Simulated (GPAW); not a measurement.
CoIr: phonons with PBE

The system is CoIr.

```
CELL_PARAMETERS angstrom
2.67464 0.00000 0.00000
-1.33732 2.31631 0.00000
0.00000 0.00000 4.10252
ATOMIC_POSITIONS crystal
Ir 0.66667 0.33333 0.50000
Co 0.00000 0.00000 0.00000
```

The cell comes from a database or a generator and needn't be the stable form of this composition.

```yaml
Program: GPAW 26.7.0
Task: phonons
Functional: PBE
Potentials_or_basis: GPAW PAW data sets (gpaw-data 1.2.1)
Cutoff: 510 eV
Basis: pw
k_mesh: 8 × 8 × 5
Occupations: fermi-dirac, width 0.05 eV
Spin: collinear spin, ferromagnetic start
Starting_moments: "[0.6, 2.0] μB"
Maxiter: 150
Convergence: density=1e-06 eigenstates=1e-09
Supercell: 1 × 1 × 1
Supercell_k_mesh: 8 × 8 × 5
Displacement: 0.01
Relaxed_first: ions
```

```yaml
Pressure_after_relaxing: 2.3 GPa
Band_gap_on_the_k_mesh: none (metal or under the smearing width)
Net_moment: 1.84 μB per cell
Site_moments: Ir +0.28; Co +1.61 μB
Highest_phonon_frequency_at_Γ: 294 cm⁻¹
```

Stress tensor (GPa, compression positive):
```
-0.54  0.00  0.00
 0.00 -0.54  0.00
 0.00  0.00  7.84
```

Final structure:
```
Ir Co
1.0
     2.67464    0.00000    0.00000
    -1.33732    2.31631    0.00000
     0.00000    0.00000    4.10252
Ir Co
1 1
Direct
  0.66667 0.33333 0.50000
  0.00000 0.00000 0.00000
```

Levels at points of the mesh, in eV from the Fermi level:
Spin up:
```tsv
k point	band 9	band 10	band 11	band 12	band 13	band 14	band 15	band 16	band 17	band 18
(0.00, 0.00, 0.00)	-2.41	-2.41	-2.32	-2.32	0.00	0.00	0.13	7.80	15.29	20.86
(0.50, 0.50, 0.00)	-2.59	-2.27	-1.11	0.26	1.19	1.38	4.68	9.08	9.35	11.97
```
Spin down:
```
           k point  band 7  band 8  band 9  band 10  band 11  band 12  band 13  band 14  band 15  band 16
(0.00, 0.00, 0.00)   -3.29   -1.33   -1.30    -1.30    -0.83    -0.83     0.14     0.80     0.80     8.30
(0.50, 0.50, 0.00)   -2.70   -2.59   -1.46    -0.95     0.70     1.31     1.60     2.33     4.90     9.35
```

Phonon frequencies in cm⁻¹ (negative: imaginary):
| q point | frequencies |
| --- | --- |
| (0.000, 0.000, 0.000) | 0 0 0 161 161 294 |

It took 5.9 min on 1 thread of Arm Neoverse V1, with other jobs on the host, peak memory 0.32 GiB.

Caveat: the cutoff is short for stress and forces, so pressures can be off by a GPa or more. The run has no spin-orbit coupling, so splittings on Ir are missing.
